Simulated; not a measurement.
# C5H8O2: single points with varied inputs

How do the results and run time of C5H8O2 respond when the settings are drawn wide?

The runs use an electronic-structure code, Gaussian basis; the settings change from run to run.

### 1 The relaxed structure

An earlier PBE0-D4 in a triple-zeta def2 set relaxation fixed the geometry.

SMILES `CCC(=O)/C=C\O`, 15 atoms, charge 0, spin multiplicity 1.

Atoms are counted from 1 here; the program's logs count them from 0.

Bond lengths: C1–C2 1.513 Å, C1–H8 1.091 Å, C1–H9 1.091 Å, C1–H10 1.091 Å, C2–C3 1.505 Å, C2–H11 1.097 Å, C2–H12 1.097 Å, C3–O4 1.239 Å, C3–C5 1.440 Å, C5–C6 1.357 Å, C5–H13 1.081 Å, C6–O7 1.309 Å, C6–H14 1.088 Å, O7–H15 1.010 Å. Angles: C2–C1–H8 110.6°, C2–C1–H9 111.0°, C2–C1–H10 111.0°, H8–C1–H9 108.4°, H8–C1–H10 108.4°, H9–C1–H10 107.2°, C1–C2–C3 114.1°, C1–C2–H11 111.3°, C1–C2–H12 111.3°, C3–C2–H11 107.3°, C3–C2–H12 107.3°, H11–C2–H12 105.0°, C2–C3–O4 120.5°, C2–C3–C5 118.4°, O4–C3–C5 121.1°, C3–C5–C6 119.3°, C3–C5–H13 120.8°, C6–C5–H13 119.9° and more.

Geometry (Å):

```xyz
15

C    -2.3307   -0.0357   -0.4127
C    -1.1701    0.1905    0.5319
C     0.1814   -0.0346   -0.0914
O     0.2766   -0.3683   -1.2804
C     1.3519    0.1480    0.7263
C     2.5796   -0.0498    0.1818
O     2.7776   -0.4027   -1.0627
H    -3.2797    0.1432    0.0958
H    -2.2698    0.6305   -1.2743
H    -2.3313   -1.0576   -0.7945
H    -1.1772    1.2105    0.9350
H    -1.2376   -0.4623    1.4105
H     1.2625    0.4392    1.7633
H     3.4939    0.0752    0.7574
H     1.8509   -0.4768   -1.4563
```

### 2 r2SCAN/def2-TZVP

Options: density fitting with def2-universal-jkfit, D3(BJ) with three-body dispersion.

in.yaml reads:

```yaml
crystal:
  periodic: [false, false, false]
  atoms:
    - {symbol: C, position_ang: [-2.330659, -0.035724, -0.412712]}
    - {symbol: C, position_ang: [-1.170082, 0.190494, 0.531893]}
    - {symbol: C, position_ang: [0.181393, -0.034566, -0.091448]}
    - {symbol: O, position_ang: [0.276647, -0.368279, -1.280399]}
    - {symbol: C, position_ang: [1.351945, 0.148017, 0.726252]}
    - {symbol: C, position_ang: [2.579634, -0.049750, 0.181810]}
    - {symbol: O, position_ang: [2.777595, -0.402739, -1.062651]}
    - {symbol: H, position_ang: [-3.279672, 0.143224, 0.095772]}
    - {symbol: H, position_ang: [-2.269794, 0.630502, -1.274298]}
    - {symbol: H, position_ang: [-2.331272, -1.057575, -0.794541]}
    - {symbol: H, position_ang: [-1.177231, 1.210456, 0.934969]}
    - {symbol: H, position_ang: [-1.237613, -0.462320, 1.410486]}
    - {symbol: H, position_ang: [1.262480, 0.439199, 1.763269]}
    - {symbol: H, position_ang: [3.493881, 0.075170, 0.757419]}
    - {symbol: H, position_ang: [1.850850, -0.476809, -1.456323]}
basis:
  gaussian: {orbitals: def2-TZVP, fitting: {mean_field: def2-universal-jkfit}}
hamiltonian: {xc: {name: r2SCAN}, dispersion: d3bjatm}
output: {forces: true}
```

On the command line:

```bash
dft run in.yaml --threads 4 --pin off --events-out ev --progress --plain --max-ram 11315MiB
```

Log:

```text
Functional definition: r2SCAN
  name "r2SCAN"
  cite "Furness, Kaplan, Ning, Perdew & Sun, J. Phys. Chem. Lett. 11, 8208 (2020) doi:10.1021/acs.jpclett.0c02405"
  cite "Furness, Kaplan, Ning, Perdew & Sun, J. Phys. Chem. Lett. 11, 9248 (2020) doi:10.1021/acs.jpclett.0c03077"
  parent r2scan
  parameter k0 = 0.174
  parameter k1 = 0.065
  parameter a1 = 4.9479
  exchange = r2scan_x(k0 = k0, k1 = k1, a1 = a1)
  correlation = r2scan_c
673 factors; integrals over basis functions are off by at most 8.8e-1 eV
mean field evaluation 1: about -9393.9782 eV, gradient 8.2e1 eV
mean field evaluation 2: about -9384.6131 eV, gradient 1.0e2 eV
mean field evaluation 4: about -9407.8564 eV, gradient 9.9e0 eV
mean field evaluation 8: about -9408.0506 eV, gradient 2.0e-1 eV
mean field evaluation 16: about -9408.0667 eV, gradient 2.7e-4 eV
mean field -9408.06668921 eV, -345.7400738117 hartree, gradient 2.3e-5 eV, S^2 0.000000; 0 other end points of the search recorded, 0 dependent functions left out
the calculation of the forces begins
reference -9408.06670152 eV, -345.7400742643 hartree; 27, 27 occupied and 238, 238 virtual orbitals, 673 factors
Total energy: -9408.15980062 eV, -345.7434955931 hartree
Atom 0 at    -2.330659    -0.035724    -0.412712 Å, force    -0.103690    -0.015994    -0.069781 eV/Å
Atom 1 at    -1.170082     0.190494     0.531893 Å, force    -0.031174     0.026263     0.088373 eV/Å
Atom 2 at     0.181393    -0.034566    -0.091448 Å, force     0.045649     0.120628     0.439685 eV/Å
Atom 3 at     0.276647    -0.368279    -1.280399 Å, force     0.025446    -0.153759    -0.548082 eV/Å
Atom 4 at     1.351945     0.148017     0.726252 Å, force    -0.195425     0.029866     0.080429 eV/Å
Atom 5 at     2.579634    -0.049750     0.181810 Å, force     0.164263     0.060000     0.239631 eV/Å
Atom 6 at     2.777595    -0.402739    -1.062651 Å, force     0.288138    -0.076290    -0.235579 eV/Å
Atom 7 at    -3.279672     0.143224     0.095772 Å, force    -0.003401     0.000063    -0.000981 eV/Å
Atom 8 at    -2.269794     0.630502    -1.274298 Å, force     0.006822     0.002019    -0.004535 eV/Å
Atom 9 at    -2.331272    -1.057575    -0.794541 Å, force     0.006937    -0.004537    -0.002836 eV/Å
Atom 10 at    -1.177231     1.210456     0.934969 Å, force    -0.003997     0.022819     0.023914 eV/Å
Atom 11 at    -1.237613    -0.462320     1.410486 Å, force    -0.004814    -0.006961     0.031910 eV/Å
Atom 12 at     1.262480     0.439199     1.763269 Å, force    -0.000523     0.006516     0.023429 eV/Å
Atom 13 at     3.493881     0.075170     0.757419 Å, force     0.037530    -0.002795    -0.005737 eV/Å
Atom 14 at     1.850850    -0.476809    -1.456323 Å, force    -0.231763    -0.007838    -0.059840 eV/Å
Dipole moment:    -0.115730     0.151281     0.528011 e Å
```

Run time: 6 s. Hardware: 4 threads of Arm Neoverse V2, shared host; peak memory 0.41 GiB.

Largest force 0.570 eV/Å, dipole 2.70 D.

### 3 PBE0-DH/def2-mTZVPP

Set apart from the defaults: finite nuclei, a point charge of 2.00 e beside it.

in.yaml: that of step 2 with these lines changed.

```diff
@@ -19,4 +19,4 @@
 basis:
-  gaussian: {orbitals: def2-TZVP, fitting: {mean_field: def2-universal-jkfit}}
-hamiltonian: {xc: {name: r2SCAN}, dispersion: d3bjatm}
+  gaussian: {orbitals: def2-mTZVPP, nuclear_model: gaussian, point_charges: [{charge: 2.00, position_ang: [6.022, 0.729, -0.810]}]}
+hamiltonian: {xc: {name: PBE0-DH}}
 output: {forces: true}
```

Same command.

Log:

```text
Functional definition: PBE0-DH
  name "PBE0-DH"
  cite "Brémond & Adamo, J. Chem. Phys. 135, 024106 (2011) doi:10.1063/1.3604569"
  cite "Perdew, Burke & Ernzerhof, Phys. Rev. Lett. 77, 3865 (1996) doi:10.1103/PhysRevLett.77.3865"
  parameter a = 1/2
  parameter c = 1/8
  exchange = (1 - a)*pbe_x + a*exact_x
  correlation = (1 - c)*pbe_c + c*(mp2_os + mp2_ss)
1693 factors; integrals over basis functions are off by at most 1.2e-3 eV
mean field evaluation 1: about -9391.0657 eV, gradient 5.8e1 eV
mean field evaluation 2: about -9391.0723 eV, gradient 5.8e1 eV
mean field evaluation 4: about -9397.2590 eV, gradient 1.2e1 eV
mean field evaluation 8: about -9397.5114 eV, gradient 2.8e-1 eV
mean field evaluation 16: about -9397.5115 eV, gradient 7.2e-5 eV
mean field -9397.51151683 eV, -345.3521783814 hartree, gradient 2.8e-6 eV, S^2 0.000000; 0 other end points of the search recorded, 0 dependent functions left out
7 core orbitals not correlated: weight in the atoms' cores, before any rotation towards them, 1.000 or more for the frozen orbitals, at most 0.000 for the correlated occupied ones
reference -9397.51153542 eV, -345.3521790645 hartree; 20, 20 occupied and 156, 156 virtual orbitals, 1693 factors
second order -38.09635742 eV of doubles, -0.00000000 eV of singles
the calculation of the forces begins
Total energy: -9402.27358009 eV, -345.5271809785 hartree
Atom 0 at    -2.330659    -0.035724    -0.412712 Å, force     0.006765    -0.043927    -0.154302 eV/Å
Atom 1 at    -1.170082     0.190494     0.531893 Å, force     0.194565    -0.012253    -0.024861 eV/Å
Atom 2 at     0.181393    -0.034566    -0.091448 Å, force    -1.471427    -0.215126    -0.739738 eV/Å
Atom 3 at     0.276647    -0.368279    -1.280399 Å, force     0.821082     0.149360     0.527086 eV/Å
Atom 4 at     1.351945     0.148017     0.726252 Å, force     1.793727     0.005102     0.250901 eV/Å
Atom 5 at     2.579634    -0.049750     0.181810 Å, force    -1.573167     0.591442     1.145988 eV/Å
Atom 6 at     2.777595    -0.402739    -1.062651 Å, force     1.291914    -0.027946    -0.972665 eV/Å
Atom 7 at    -3.279672     0.143224     0.095772 Å, force     0.175439    -0.018720    -0.042593 eV/Å
Atom 8 at    -2.269794     0.630502    -1.274298 Å, force    -0.033341    -0.044614     0.110623 eV/Å
Atom 9 at    -2.331272    -1.057575    -0.794541 Å, force    -0.023419     0.101314     0.074664 eV/Å
Atom 10 at    -1.177231     1.210456     0.934969 Å, force     0.035932    -0.062601    -0.009015 eV/Å
Atom 11 at    -1.237613    -0.462320     1.410486 Å, force     0.047668     0.042805    -0.046876 eV/Å
Atom 12 at     1.262480     0.439199     1.763269 Å, force    -0.015455    -0.032089    -0.076506 eV/Å
Atom 13 at     3.493881     0.075170     0.757419 Å, force     0.122023    -0.062657     0.391323 eV/Å
Atom 14 at     1.850850    -0.476809    -1.456323 Å, force    -0.578835    -0.078144    -0.269266 eV/Å
Dipole moment:    -1.143313     0.101327     0.687570 e Å
```

Wall time 14 s (4 threads of Arm Neoverse V2, shared host); peak memory 0.66 GiB.

Largest force 2.034 eV/Å, dipole 6.43 D.

### 4 B2PLYP/STO-3G

This run has atoms shaken by 0.15 Å, high accuracy.

in.yaml reads:

```yaml
crystal:
  periodic: [false, false, false]
  atoms:
    - {symbol: C, position_ang: [-2.350381, -0.196194, -0.276959]}
    - {symbol: C, position_ang: [-1.258521, 0.152539, 0.585883]}
    - {symbol: C, position_ang: [0.072015, 0.165409, -0.170583]}
    - {symbol: O, position_ang: [0.266811, -0.242726, -1.306361]}
    - {symbol: C, position_ang: [1.494755, 0.156842, 0.689772]}
    - {symbol: C, position_ang: [2.718509, -0.257058, 0.344442]}
    - {symbol: O, position_ang: [2.905552, -0.400548, -1.224000]}
    - {symbol: H, position_ang: [-3.304189, -0.056504, 0.454090]}
    - {symbol: H, position_ang: [-2.049435, 0.425387, -1.263364]}
    - {symbol: H, position_ang: [-2.026500, -1.062138, -0.985646]}
    - {symbol: H, position_ang: [-1.136532, 1.304747, 0.984678]}
    - {symbol: H, position_ang: [-1.171172, -0.661671, 1.570451]}
    - {symbol: H, position_ang: [1.174591, 0.480181, 1.512214]}
    - {symbol: H, position_ang: [3.493793, 0.027527, 0.747533]}
    - {symbol: H, position_ang: [1.725098, -0.445065, -1.344821]}
basis:
  gaussian: {orbitals: STO-3G}
hamiltonian: {xc: {name: B2PLYP}}
accuracy: high
```

Same command.

Log:

```text
Functional definition: B2PLYP
  name "B2PLYP"
  cite "Grimme, J. Chem. Phys. 124, 034108 (2006) doi:10.1063/1.2148954"
  cite "Becke, Phys. Rev. A 38, 3098 (1988) doi:10.1103/PhysRevA.38.3098"
  cite "Lee, Yang & Parr, Phys. Rev. B 37, 785 (1988) doi:10.1103/PhysRevB.37.785"
  parameter a = 0.53
  parameter c = 0.27
  exchange = (1 - a)*b88_x + a*exact_x
  correlation = (1 - c)*lyp_c + c*(mp2_os + mp2_ss)
956 factors; integrals over basis functions are off by at most 5.4e-9 eV
mean field evaluation 1: about -9257.3025 eV, gradient 3.5e1 eV
mean field evaluation 2: about -9257.3809 eV, gradient 3.5e1 eV
mean field evaluation 4: about -9261.5796 eV, gradient 8.3e0 eV
mean field evaluation 8: about -9261.7904 eV, gradient 1.4e-1 eV
mean field evaluation 16: about -9261.7868 eV, gradient 5.8e-5 eV
mean field -9261.78683614 eV, -340.3643883636 hartree, gradient 3.2e-8 eV, S^2 0.000000; 0 other end points of the search recorded, 0 dependent functions left out
7 core orbitals not correlated: weight in the atoms' cores, before any rotation towards them, 1.000 or more for the frozen orbitals, at most 0.000 for the correlated occupied ones
reference -9261.78686133 eV, -340.3643892893 hartree; 20, 20 occupied and 16, 16 virtual orbitals, 956 factors
second order -15.36675632 eV of doubles, -0.00000000 eV of singles
Total energy: -9265.93588554 eV, -340.5168631165 hartree
```

It took 2.5 s on 4 threads of Arm Neoverse V2, shared host.

### 5 r2SCAN50/def2-TZVP

Options: finite nuclei, D3(BJ) with three-body dispersion.

in.yaml reads:

```yaml
crystal:
  periodic: [false, false, false]
  atoms:
    - {symbol: C, position_ang: [-2.330659, -0.035724, -0.412712]}
    - {symbol: C, position_ang: [-1.170082, 0.190494, 0.531893]}
    - {symbol: C, position_ang: [0.181393, -0.034566, -0.091448]}
    - {symbol: O, position_ang: [0.276647, -0.368279, -1.280399]}
    - {symbol: C, position_ang: [1.351945, 0.148017, 0.726252]}
    - {symbol: C, position_ang: [2.579634, -0.049750, 0.181810]}
    - {symbol: O, position_ang: [2.777595, -0.402739, -1.062651]}
    - {symbol: H, position_ang: [-3.279672, 0.143224, 0.095772]}
    - {symbol: H, position_ang: [-2.269794, 0.630502, -1.274298]}
    - {symbol: H, position_ang: [-2.331272, -1.057575, -0.794541]}
    - {symbol: H, position_ang: [-1.177231, 1.210456, 0.934969]}
    - {symbol: H, position_ang: [-1.237613, -0.462320, 1.410486]}
    - {symbol: H, position_ang: [1.262480, 0.439199, 1.763269]}
    - {symbol: H, position_ang: [3.493881, 0.075170, 0.757419]}
    - {symbol: H, position_ang: [1.850850, -0.476809, -1.456323]}
basis:
  gaussian: {orbitals: def2-TZVP, nuclear_model: gaussian}
hamiltonian: {xc: {name: r2SCAN50}, dispersion: d3bjatm}
```

The command is unchanged.

Log:

```text
Functional definition: r2SCAN50
  name "r2SCAN50"
  cite "Bursch, Neugebauer, Ehlert & Grimme, J. Chem. Phys. 156, 134105 (2022) doi:10.1063/5.0086040"
  cite "Furness, Kaplan, Ning, Perdew & Sun, J. Phys. Chem. Lett. 11, 8208 (2020) doi:10.1021/acs.jpclett.0c02405"
  cite "Furness, Kaplan, Ning, Perdew & Sun, J. Phys. Chem. Lett. 11, 9248 (2020) doi:10.1021/acs.jpclett.0c03077"
  parent r2scan
  parameter a = 0.5
  parameter k0 = 0.174
  parameter k1 = 0.065
  parameter a1 = 4.9479
  exchange = (1 - a)*r2scan_x(k0 = k0, k1 = k1, a1 = a1) + a*exact_x
  correlation = r2scan_c
1811 factors; their error is unknown
mean field evaluation 1: about -9398.7410 eV, gradient 5.9e1 eV
mean field evaluation 2: about -9400.9723 eV, gradient 5.0e1 eV
mean field evaluation 4: about -9405.5829 eV, gradient 3.0e0 eV
mean field evaluation 8: about -9405.6098 eV, gradient 5.6e-2 eV
mean field evaluation 16: about -9405.6517 eV, gradient 2.6e-4 eV
mean field -9405.65168237 eV, -345.6513239476 hartree, gradient 2.6e-5 eV, S^2 0.000000; 0 other end points of the search recorded, 0 dependent functions left out
reference -9405.65168963 eV, -345.6513242141 hartree; 27, 27 occupied and 238, 238 virtual orbitals, 1811 factors
Total energy: -9405.76580507 eV, -345.6555178794 hartree
```

It took 7 s on 4 threads of Arm Neoverse V2, shared host; peak memory 0.61 GiB.

### 6 B2PLYP/aug-cc-pVDZ

This run has multiplicity 3, finite nuclei, the search for lower states set to off.

in.yaml: that of step 5 with these lines changed.

```diff
@@ -19,3 +19,6 @@
 basis:
-  gaussian: {orbitals: def2-TZVP, nuclear_model: gaussian}
-hamiltonian: {xc: {name: r2SCAN50}, dispersion: d3bjatm}
+  gaussian: {orbitals: aug-cc-pVDZ, nuclear_model: gaussian}
+magnetization: {spin_polarized: true, initial_magnetization: 2}
+hamiltonian: {xc: {name: B2PLYP}}
+scf: {lower_state_search: off}
+output: {forces: true}
```

The command is unchanged.

Log:

```text
Functional definition: B2PLYP
  name "B2PLYP"
  cite "Grimme, J. Chem. Phys. 124, 034108 (2006) doi:10.1063/1.2148954"
  cite "Becke, Phys. Rev. A 38, 3098 (1988) doi:10.1103/PhysRevA.38.3098"
  cite "Lee, Yang & Parr, Phys. Rev. B 37, 785 (1988) doi:10.1103/PhysRevB.37.785"
  parameter a = 0.53
  parameter c = 0.27
  exchange = (1 - a)*b88_x + a*exact_x
  correlation = (1 - c)*lyp_c + c*(mp2_os + mp2_ss)
these checks for a lower state are left out or cut short: starts, cluster_reference, orbital_swaps, neighbouring_geometries, increment
2302 factors; integrals over basis functions are off by at most 6.9e-4 eV
mean field evaluation 1: about -9380.0458 eV, gradient 4.2e1 eV
mean field evaluation 2: about -9380.0836 eV, gradient 4.2e1 eV
mean field evaluation 4: about -9387.9528 eV, gradient 8.7e0 eV
mean field evaluation 8: about -9388.3108 eV, gradient 9.4e-1 eV
mean field evaluation 16: about -9388.3296 eV, gradient 1.2e-2 eV
mean field evaluation 32: about -9388.3296 eV, gradient 3.0e-6 eV
mean field -9388.32957811 eV, -345.0147483571 hartree, gradient 3.0e-6 eV, S^2 2.020767; 0 other end points of the search recorded, 0 dependent functions left out
7 core orbitals not correlated: weight in the atoms' cores, before any rotation towards them, 1.000 or more for the frozen orbitals, at most 0.000 for the correlated occupied ones
reference -9388.32982182 eV, -345.0147573132 hartree; 21, 19 occupied and 205, 207 virtual orbitals, 2302 factors
second order -35.77159893 eV of doubles, -0.00000000 eV of singles
the calculation of the forces begins
Total energy: -9397.98815353 eV, -345.3696944569 hartree
Atom 0 at    -2.330659    -0.035724    -0.412712 Å, force    -0.085062    -0.012555    -0.051875 eV/Å
Atom 1 at    -1.170082     0.190494     0.531893 Å, force     0.069316     0.120940     0.422070 eV/Å
Atom 2 at     0.181393    -0.034566    -0.091448 Å, force    -0.632142     0.905863     3.192666 eV/Å
Atom 3 at     0.276647    -0.368279    -1.280399 Å, force     0.433113    -0.864288    -3.056898 eV/Å
Atom 4 at     1.351945     0.148017     0.726252 Å, force    -4.601165     0.270277     0.348979 eV/Å
Atom 5 at     2.579634    -0.049750     0.181810 Å, force     5.492826    -0.102027     0.382593 eV/Å
Atom 6 at     2.777595    -0.402739    -1.062651 Å, force     0.057981    -0.413422    -1.482349 eV/Å
Atom 7 at    -3.279672     0.143224     0.095772 Å, force    -0.195048     0.037993     0.107931 eV/Å
Atom 8 at    -2.269794     0.630502    -1.274298 Å, force     0.013959     0.144233    -0.177481 eV/Å
Atom 9 at    -2.331272    -1.057575    -0.794541 Å, force     0.001033    -0.216974    -0.075379 eV/Å
Atom 10 at    -1.177231     1.210456     0.934969 Å, force    -0.184344     0.232120     0.069435 eV/Å
Atom 11 at    -1.237613    -0.462320     1.410486 Å, force    -0.195327    -0.148736     0.176746 eV/Å
Atom 12 at     1.262480     0.439199     1.763269 Å, force    -0.070414     0.081498     0.283537 eV/Å
Atom 13 at     3.493881     0.075170     0.757419 Å, force     0.042991     0.012676     0.051226 eV/Å
Atom 14 at     1.850850    -0.476809    -1.456323 Å, force    -0.147717    -0.047599    -0.191200 eV/Å
Dipole moment:    -0.054712     0.175032     0.622308 e Å
Checks for a lower state left out: starts, cluster_reference, orbital_swaps, neighbouring_geometries, increment
```

Wall time 55 s (4 threads of Arm Neoverse V2, shared host); peak memory 1.5 GiB.

Largest force 5.507 eV/Å, dipole 3.12 D, ⟨S²⟩ 2.021.

### 7 wB97/def2-TZVPD

in.yaml: that of step 6 with these lines changed.

```diff
@@ -19,6 +19,3 @@
 basis:
-  gaussian: {orbitals: aug-cc-pVDZ, nuclear_model: gaussian}
-magnetization: {spin_polarized: true, initial_magnetization: 2}
-hamiltonian: {xc: {name: B2PLYP}}
-scf: {lower_state_search: off}
-output: {forces: true}
+  gaussian: {orbitals: def2-TZVPD}
+hamiltonian: {xc: {name: wB97}}
```

Launched as before.

Log:

```text
Functional definition: wB97
  name "wB97"
  cite "Chai & Head-Gordon, J. Chem. Phys. 128, 084106 (2008) doi:10.1063/1.2834918"
  cite "Becke, J. Chem. Phys. 107, 8554 (1997) doi:10.1063/1.475007"
  parameter omega = 0.4/bohr
  parameter cx1 = 1.13116
  parameter cx2 = -2.74915
  parameter cx3 = 12.0900
  parameter cx4 = -5.71642
  parameter css1 = -2.55352
  parameter css2 = 11.8926
  parameter css3 = -26.9452
  parameter css4 = 17.0927
  parameter cos1 = 3.99051
  parameter cos2 = -17.0066
  parameter cos3 = 1.07292
  parameter cos4 = 8.88211
  # The coefficients of nought are those of the uniform gas.
  exchange = spin_sum(e_x_unif_sr(omega)*poly(b97_u_x, 1, cx1, cx2, cx3, cx4)) + exact_x_lr(omega)
  correlation = spin_sum(e_c_pw_same_spin*poly(b97_u_same, 1, css1, css2, css3, css4))
      + integral(e_c_pw_opposite_spin*poly(b97_u_opposite, 1, cos1, cos2, cos3, cos4))
1646 factors; their error is unknown
764 factors; integrals over basis functions are off by at most 2.7e-5 eV
mean field evaluation 1: about -9405.2181 eV, gradient 5.8e1 eV
mean field evaluation 2: about -9406.7708 eV, gradient 5.5e1 eV
mean field evaluation 4: about -9411.5345 eV, gradient 3.0e0 eV
mean field evaluation 8: about -9411.5606 eV, gradient 9.8e-2 eV
mean field evaluation 16: about -9411.4950 eV, gradient 4.0e-4 eV
mean field -9411.49503278 eV, -345.8660631144 hartree, gradient 5.7e-5 eV, S^2 0.000000; 0 other end points of the search recorded, 0 dependent functions left out
reference -9411.49501687 eV, -345.8660625296 hartree; 27, 27 occupied and 310, 310 virtual orbitals, 1646 factors
Total energy: -9411.49501687 eV, -345.8660625296 hartree
```

Wall time 15 s (4 threads of Arm Neoverse V2, shared host); peak memory 1 GiB.

(Part 1 of 2 ends here.)
